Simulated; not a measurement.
**V6O13 (C2/m): which magnetic order lies lowest**

Aim: at the geometry relaxed with parallel moments, start V6O13 (C2/m) in several magnetic orders and compare their energies.

Computed with an electronic-structure code (DFT PBE, scalar-relativistic, plane waves, PAW, unless a step's input says otherwise).

## (1) The system as given

The structure is monoclinic, space group C2/m (No. 12). Conventional cell: a = 11.929 Å, b = 3.682 Å, c = 10.249 Å, α = 90.00°, β = 100.71°, γ = 90.00°. Around V (site symmetry m) lie 5 O at 1.64 to 1.99 Å. V (site symmetry m) is surrounded by 6 O at 1.76 to 2.07 Å. V (site symmetry m) has 5 O at 1.66 to 2.09 Å as nearest neighbours. Around O (site symmetry 2/m) lie 2 V at 1.76 Å. O (site symmetry m) is surrounded by 2 V at 1.79 to 1.88 Å. Around O (site symmetry m) lie 2 V at 1.64 to 2.02 Å. Around O (site symmetry m) lie 3 V at 1.91 to 1.99 Å. Around O (site symmetry m) lie 3 V at 1.93 to 2.09 Å. Only part of the 10 independent sites is listed.

Coordinates:

```cif
data_structure
_symmetry_space_group_name_H-M 'C2/m'
_symmetry_Int_Tables_number 12
_cell_length_a 11.9286
_cell_length_b 3.6823
_cell_length_c 10.2493
_cell_angle_alpha 90.000
_cell_angle_beta 100.706
_cell_angle_gamma 90.000
_cell_volume 442.36
loop_
_atom_site_label
_atom_site_type_symbol
_atom_site_symmetry_multiplicity
_atom_site_Wyckoff_symbol
_atom_site_fract_x
_atom_site_fract_y
_atom_site_fract_z
_atom_site_occupancy
V1 V 4 i 0.70885 0.00000 0.36046 1
V2 V 4 i 0.85331 0.50000 0.00263 1
V3 V 4 i 0.91144 0.50000 0.36056 1
O1 O 2 b 0.00000 0.50000 0.00000 1
O2 O 4 i 0.56349 0.00000 0.40631 1
O3 O 4 i 0.67569 0.00000 0.19745 1
O4 O 4 i 0.87862 0.00000 0.38408 1
O5 O 4 i 0.74649 0.50000 0.40315 1
O6 O 4 i 0.67989 0.50000 0.00090 1
O7 O 4 i 0.88695 0.50000 0.19529 1
```

This cell comes from an earlier session at PBE: 11.641 Å³/atom at 0.00 GPa, on a 10×10×4 mesh.

## (2) Ferrimagnetic, in the cell as typed

Contents of input.yaml:

```yaml
crystal:
  lattice:
    - [5.9643001809, -1.8411382507, 0.0026642941]
    - [5.9643001809, 1.8411382507, 0.0026642941]
    - [-1.9084453886, 0.0, 10.070078851]
  atoms:
    - { symbol: V, position: [0.7088460348, 0.7088460348, 0.3604553131], spin: 1.0 }
    - { symbol: V, position: [0.2911539652, 0.2911539652, 0.6395446869], spin: 1.0 }
    - { symbol: V, position: [0.3533073295, 0.3533073295, 1.0026306874], spin: 1.0 }
    - { symbol: V, position: [0.6466926705, 0.6466926705, -0.0026306874], spin: 1.0 }
    - { symbol: V, position: [0.4114355479, 0.4114355479, 0.3605602379], spin: -1.0 }
    - { symbol: V, position: [0.5885644521, 0.5885644521, 0.6394397621], spin: -1.0 }
    - { symbol: O, position: [0.5, 0.5, 0.0] }
    - { symbol: O, position: [0.5634904379, 0.5634904379, 0.4063070129] }
    - { symbol: O, position: [0.4365095621, 0.4365095621, 0.5936929871] }
    - { symbol: O, position: [0.6756876043, 0.6756876043, 0.1974461991] }
    - { symbol: O, position: [0.3243123957, 0.3243123957, 0.8025538009] }
    - { symbol: O, position: [0.8786156405, 0.8786156405, 0.3840840782] }
    - { symbol: O, position: [0.1213843595, 0.1213843595, 0.6159159218] }
    - { symbol: O, position: [0.2464930998, 0.2464930998, 0.4031536435] }
    - { symbol: O, position: [0.7535069002, 0.7535069002, 0.5968463565] }
    - { symbol: O, position: [0.1798859163, 0.1798859163, 0.000898308] }
    - { symbol: O, position: [0.8201140837, 0.8201140837, 0.999101692] }
    - { symbol: O, position: [0.3869461769, 0.3869461769, 0.195294457] }
    - { symbol: O, position: [0.6130538231, 0.6130538231, 0.804705543] }
basis:
  ecutwfc: 420
  ecutrho_ratio: 4
kpoints:
  mp_grid: { grid: [10, 10, 4] }
hamiltonian:
  xc: pbe
scf:
  occupations: { method: gaussian, width: 0.05 }
  lower_state_search: "off"
output:
  forces: true
  stress: true
  eigenvalues: true
  populations: true
magnetization:
  spin_polarized: true
```

On the command line:

```sh
dft run input.yaml --threads 8 --pin off --max-ram 22528MiB --backend cpu --events-out ev --progress --plain --runs-dir out
```

The log of the run, shortened:

```text
Warning: RAYON_NUM_THREADS=8 ignored (pool sized by the plan → 8); use --threads N
[...]
Pseudopotentials: kind: paw
Pseudopotential: V, paw, valence charge 13, recommended cutoff 420 eV (normal), V.paw
Pseudopotential: O, paw, valence charge 6, recommended cutoff 420 eV (normal), O.paw
Functional definition: PBE
[...]
Crystal: 19 atoms, lattice volume = 221.180 Å³
Basis set: ecut = 420 eV, 4323 PW (Γ), exchange–correlation on 90×90×144 points (8 copies of the dense FFT grid, shifted against one another)
Bands: 100, of which v1, the nominal top of the filled ones, is band 78 counted from 1 (77 counted from 0)
Symmetry: 4 space group operations
Space group: C2/m (ITA 12), of the structure as read, at distance tolerance 6.0e-5 Å
Magnetic group: BNS 12.58 (UNI 65), of the structure as read, at distance tolerance 6.0e-5 Å
k-points: 117 of 400
[...]
Starting moments: Σ|m| = 6 μB on 6 of 19 sites
[...]
SCF iter   1: F=—  HF=-24867.075513 eV  |F-HF|=—  |Δ(HF+E_count)|=         —  Δρ=6.55e-2 (↑6.55e-2 ↓5.70e-2)  dr2=7.48e1  dr2_m=1.58e0  M=0.501 μB ∫|m|=3.902 μB  β_m=0.30  ethr=3.10e-3  ⟨swp⟩=5.3  Hψ=77994  notcnv=0  defer=156
[...]
spin=Collinear: Kerker preconditioning applied to the charge; magnetization (m = ρ↑ − ρ↓) channel mixes plain (no charge-response kernel on spin).
[...]
E sigma→0 (E₀):  -24863.752640 eV
Entropy (-TS):   -0.008768 eV (-0.461 meV/atom)
Fermi energy:    8.208924 eV
[...]
--- Forces (eV/Å), atoms counted from 1 ---
  atom   1  V     -0.00383135     0.00000000    -0.00055100
  atom   2  V      0.00383135     0.00000000     0.00055100
  atom   3  V     -0.00122582     0.00000000     0.00061621
  atom   4  V      0.00122582     0.00000000    -0.00061621
  atom   5  V      0.00699962     0.00000000     0.00867805
  atom   6  V     -0.00699962     0.00000000    -0.00867805
  atom   7  O      0.00000000     0.00000000     0.00000000
  atom   8  O     -0.00204735     0.00000000     0.00086838
[...]
--- Stress (GPa, compression-positive) ---
       -0.008087       0.000000      -0.014233
        0.000000      -0.015556       0.000000
       -0.014231       0.000000       0.025902
  P = ⅓ Tr σ = 0.0008 GPa (0.008 kbar)
--- Band table (eV; the first three rows and the last of 234) ---
[...]
--- Löwdin populations: 19 sites ---
  site symbol       q [e]    m [muB]
     0      V     11.6471     0.6944
     1      V     11.6471     0.6944
     2      V     11.6411     1.0808
     3      V     11.6411     1.0808
     4      V     11.6382     0.5656
     5      V     11.6382     0.5656
     6      O      6.4673    -0.1502
     7      O      6.6159    -0.0721
     8      O      6.6159    -0.0721
     9      O      6.4665    -0.0742
    10      O      6.4665    -0.0742
    11      O      6.6670    -0.0087
    12      O      6.6670    -0.0087
    13      O      6.7221    -0.0017
    14      O      6.7221    -0.0017
    15      O      6.6460    -0.0643
    16      O      6.6460    -0.0643
    17      O      6.4741    -0.0686
    18      O      6.4741    -0.0686
  spilling = 0.003186 (of n_electrons = 156.000000)
```

Run time: 2.6 min. Hardware: 8 threads of AMD EPYC 7R43 (Zen 3), shared host; peak memory 3.5 GiB.

In short: volume 11.641 Å³/atom, pressure 0.00 GPa, metallic, moments in the atoms' spheres V 0.45, 0.74, 0.37; O -0.11, -0.06, -0.05 μB.

In this order, neighbours among magnetic atoms: 1.66667 of 3 parallel, 3 of 5 parallel (shell by shell, nearest first).

## (3) Ferrimagnetic, in the cell as typed

Edit input.yaml of step 2 so:

```diff
@@ -8,4 +8,4 @@
     - { symbol: V, position: [0.2911539652, 0.2911539652, 0.6395446869], spin: 1.0 }
-    - { symbol: V, position: [0.3533073295, 0.3533073295, 1.0026306874], spin: 1.0 }
-    - { symbol: V, position: [0.6466926705, 0.6466926705, -0.0026306874], spin: 1.0 }
+    - { symbol: V, position: [0.3533073295, 0.3533073295, 1.0026306874], spin: -1.0 }
+    - { symbol: V, position: [0.6466926705, 0.6466926705, -0.0026306874], spin: -1.0 }
     - { symbol: V, position: [0.4114355479, 0.4114355479, 0.3605602379], spin: -1.0 }
```

On the command line:

```sh
dft run input.yaml --threads 8 --pin off --max-ram 22528MiB --backend cpu --events-out ev --progress --plain --runs-dir out
```

The log of the run, shortened:

```text
Warning: RAYON_NUM_THREADS=8 ignored (pool sized by the plan → 8); use --threads N
[...]
[... 4 set-up lines as earlier in the session ...]
[...]
Crystal: 19 atoms, lattice volume = 221.180 Å³
Basis set: ecut = 420 eV, 4323 PW (Γ), exchange–correlation on 90×90×144 points (8 copies of the dense FFT grid, shifted against one another)
Bands: 100, of which v1, the nominal top of the filled ones, is band 78 counted from 1 (77 counted from 0)
[... 2 set-up lines as earlier in the session ...]
Magnetic group: BNS 12.58 (UNI 65), of the structure as read, at distance tolerance 6.0e-5 Å
k-points: 117 of 400
[...]
Starting moments: Σ|m| = 6 μB on 6 of 19 sites
[...]
--- Stress (GPa, compression-positive) ---
       -0.220409       0.000000      -0.053338
        0.000000      -0.572173       0.000000
       -0.053337       0.000000      -0.002772
  P = ⅓ Tr σ = -0.2651 GPa (-2.651 kbar)
--- Band table (eV; the first three rows and the last of 234) ---
[...]
--- Löwdin populations: 19 sites ---
  site symbol       q [e]    m [muB]
     0      V     11.6501     0.5352
     1      V     11.6501     0.5352
     2      V     11.6457    -1.0186
     3      V     11.6457    -1.0186
     4      V     11.6415     0.2709
     5      V     11.6415     0.2709
     6      O      6.4659     0.1422
     7      O      6.6149    -0.0661
     8      O      6.6149    -0.0661
     9      O      6.4663    -0.0231
    10      O      6.4663    -0.0231
    11      O      6.6640    -0.0063
    12      O      6.6640    -0.0063
    13      O      6.7203    -0.0044
    14      O      6.7203    -0.0044
    15      O      6.6442     0.0596
    16      O      6.6442     0.0596
    17      O      6.4732     0.0184
    18      O      6.4732     0.0184
  spilling = 0.003165 (of n_electrons = 156.000000)
```

It took 2.5 min on 8 threads of AMD EPYC 7R43 (Zen 3), shared host; peak memory 3.5 GiB.

In short: volume 11.641 Å³/atom, pressure -0.27 GPa, metallic, moments in the atoms' spheres V 0.35, -0.70, 0.18; O 0.10 μB.

In this order, neighbours among magnetic atoms: 1.66667 of 3 parallel, 3 of 5 parallel (shell by shell, nearest first).

## (4) Ferrimagnetic, in the cell as typed

Edit input.yaml of step 3 so:

```diff
@@ -10,4 +10,4 @@
     - { symbol: V, position: [0.6466926705, 0.6466926705, -0.0026306874], spin: -1.0 }
-    - { symbol: V, position: [0.4114355479, 0.4114355479, 0.3605602379], spin: -1.0 }
-    - { symbol: V, position: [0.5885644521, 0.5885644521, 0.6394397621], spin: -1.0 }
+    - { symbol: V, position: [0.4114355479, 0.4114355479, 0.3605602379], spin: 1.0 }
+    - { symbol: V, position: [0.5885644521, 0.5885644521, 0.6394397621], spin: 1.0 }
     - { symbol: O, position: [0.5, 0.5, 0.0] }
```

On the command line:

```sh
dft run input.yaml --threads 8 --pin off --max-ram 22528MiB --backend cpu --events-out ev --progress --plain --runs-dir out
```

The log of the run, shortened:

```text
Warning: RAYON_NUM_THREADS=8 ignored (pool sized by the plan → 8); use --threads N
[...]
[... 4 set-up lines as earlier in the session ...]
[...]
Crystal: 19 atoms, lattice volume = 221.180 Å³
Basis set: ecut = 420 eV, 4323 PW (Γ), exchange–correlation on 90×90×144 points (8 copies of the dense FFT grid, shifted against one another)
Bands: 100, of which v1, the nominal top of the filled ones, is band 78 counted from 1 (77 counted from 0)
[... 2 set-up lines as earlier in the session ...]
Magnetic group: BNS 12.58 (UNI 65), of the structure as read, at distance tolerance 6.0e-5 Å
k-points: 117 of 400
[...]
Starting moments: Σ|m| = 6 μB on 6 of 19 sites
[...]
--- Stress (GPa, compression-positive) ---
       -0.220426       0.000000      -0.053331
        0.000000      -0.572153       0.000000
       -0.053332       0.000000      -0.002751
  P = ⅓ Tr σ = -0.2651 GPa (-2.651 kbar)
--- Band table (eV; the first three rows and the last of 234) ---
[...]
--- Löwdin populations: 19 sites ---
  site symbol       q [e]    m [muB]
     0      V     11.6502     0.5352
     1      V     11.6502     0.5352
     2      V     11.6456    -1.0185
     3      V     11.6456    -1.0185
     4      V     11.6416     0.2709
     5      V     11.6416     0.2709
     6      O      6.4659     0.1422
     7      O      6.6149    -0.0661
     8      O      6.6149    -0.0661
     9      O      6.4663    -0.0231
    10      O      6.4663    -0.0231
    11      O      6.6640    -0.0063
    12      O      6.6640    -0.0063
    13      O      6.7203    -0.0044
    14      O      6.7203    -0.0044
    15      O      6.6442     0.0596
    16      O      6.6442     0.0596
    17      O      6.4732     0.0184
    18      O      6.4732     0.0184
  spilling = 0.003165 (of n_electrons = 156.000000)
```

Run time: 2.3 min. Hardware: 8 threads of AMD EPYC 7R43 (Zen 3), shared host; peak memory 3.5 GiB.

Result: volume 11.641 Å³/atom, pressure -0.27 GPa, no gap, moments in the atoms' spheres V 0.35, -0.70, 0.18; O 0.10 μB.

In this order, neighbours among magnetic atoms: 3 of 3 parallel, 3.66667 of 5 parallel (shell by shell, nearest first).

## (5) The orders side by side

Orders of one name are numbered as they were run above.

```csv
order,above the lowest (meV/atom),largest moment (μB),pressure (GPa),gap on the mesh (eV),order kept
ferromagnetic,0.0,0.74,0.0,0.00,yes
"ferrimagnetic, in the cell as typed (1)",0.0,0.74,0.0,0.00,no
"ferrimagnetic, in the cell as typed (2)",1.8,0.70,-0.3,0.00,no
"ferrimagnetic, in the cell as typed (3)",1.8,0.70,-0.3,0.00,yes
```

The first row is the run of the earlier session that started with parallel moments (-1308.6186 eV/atom).

## (6) Summary of results

| quantity | value |
| --- | --- |
| orders tried | 4 |
| lowest | ferromagnetic |
| largest moment there | 0.74 μB |
| next above it | ferrimagnetic, in the cell as typed (3), 1.8 meV/atom |

In words: Of the orders that kept their pattern, the lowest is: ferromagnetic. The next lies 1.8 meV/atom higher, too close to settle here. Where the order wasn't kept, moments died or turned during the run, so that row belongs to another state than the one started. Only these orders were tried, at zero temperature; the one found in experiment may not be among them. No dispersion term is included, so distances between weakly bound layers or units are the least certain numbers.
